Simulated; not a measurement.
Debugging a calculation of the elastic constants of Sr2SO, space group P4/mmm (Python API).

`elastic.py`
```python
"""Stiffness tensor and moduli of Sr2SO."""

import dft
import numpy as np

SMEARING = "fermi_dirac"
SIGMA = 0.01
FUNCTIONAL = "pbe"
KGRID = (6, 6, 4)


def main() -> None:
    structure = (
        dft.Lattice.from_parameters(4.04324, 4.04324, 5.718, alpha=90, beta=90, gamma=90)
        .space_group(123, hermann_mauguin="P4/mmm")
        .atom("Sr", [0.0, 0.0, 0.0])
        .atom("Sr", [0.5, 0.5, 0.5])
        .atom("S", [0.0, 0.0, 0.5])
        .atom("O", [0.5, 0.5, 0.0])
    )

    job = (
        structure.calculation()
        .occupations(SMEARING, width=SIGMA)
        .functional(FUNCTIONAL)
        .basis(35 * dft.Ry)
        .kpoints(*KGRID)
    )
    done = job.elastic("relaxed_ion", amplitude=0.005, strain=0.01).run(threads=1, pin="off")
    elastic = done.elastic

    C = np.asarray(elastic.c_gpa)
    for i in range(6):
        for j in range(i, 6):
            if abs(C[i, j]) > 0.05:
                print(f"C{i + 1}{j + 1} = {C[i, j]:.1f} GPa")
    print("smallest eigenvalue of C:", round(elastic.stability.min_eigenvalue_gpa, 1), "GPa; stable:", elastic.stability.stable)
    # averaged moduli need a positive definite tensor
    if elastic.stability.min_eigenvalue_gpa > 0:
        for name, value in elastic.moduli.to_plain().items():
            print(f"{name:14s} {value:9.3f}")
        S = np.linalg.inv(elastic.c_gpa)
        print("Young modulus along x, y, z (GPa):", np.round(1 / np.diag(S)[:3], 1))
        print("linear compressibility along x, y, z (1/TPa):", np.round(1000 * S[:3, :3].sum(axis=1), 2))


if __name__ == "__main__":
    main()
```

`python elastic.py` gives:
```text
Traceback (most recent call last):
  File "elastic.py", line 48, in <module>
    main()
    ~~~~^^
  File "elastic.py", line 29, in main
    done = job.elastic("relaxed_ion", amplitude=0.005, strain=0.01).run(threads=1, pin="off")
           ~~~~~~~~~~~^^^^^^^^^^^^^^^^^^^^^^^^^^^^^^^^^^^^^^^^^^^^^
TypeError: ElasticStep.elastic() got an unexpected keyword argument 'strain'. Did you mean 'strains'?
```

What is wrong, and how is it mended?

The change:

```diff
--- before
+++ after
@@ -28,3 +28,3 @@
     )
-    done = job.elastic("relaxed_ion", amplitude=0.005, strain=0.01).run(threads=1, pin="off")
+    done = job.elastic("relaxed_ion", amplitude=0.005).run(threads=1, pin="off")
     elastic = done.elastic
```

With that change:

```console
$ python elastic.py
C11 = 108.1 GPa
C12 = 37.5 GPa
C13 = 25.5 GPa
C22 = 108.1 GPa
C23 = 25.5 GPa
C33 = 122.1 GPa
C44 = 33.9 GPa
C55 = 33.9 GPa
C66 = 48.0 GPa
smallest eigenvalue of C: 33.9 GPa; stable: True
k_voigt_gpa       57.313
k_reuss_gpa       57.310
k_hill_gpa        57.311
g_voigt_gpa       39.828
g_reuss_gpa       38.778
g_hill_gpa        39.303
youngs_gpa        95.970
poisson            0.221
Young modulus along x, y, z (GPa): [ 92.7  92.7 113.1]
linear compressibility along x, y, z (1/TPa): [5.86 5.86 5.73]
```

Reading the output:
- A positive definite tensor excludes instabilities under uniform strain alone; phonons elsewhere in the zone can still be imaginary.
- This cell is a computed structure, which may not be the phase found in nature.
- The constants belong to the cell that was strained; where it wasn't relaxed first it may be under stress.
- Run time: 110 s on 1 thread of Arm Neoverse V1, on a shared host, peak memory 0.49 GiB.

(A comment or docstring line of the script was reworded after the run, the code is as it ran; lines on the test bed's own set-up are left out of the output.)
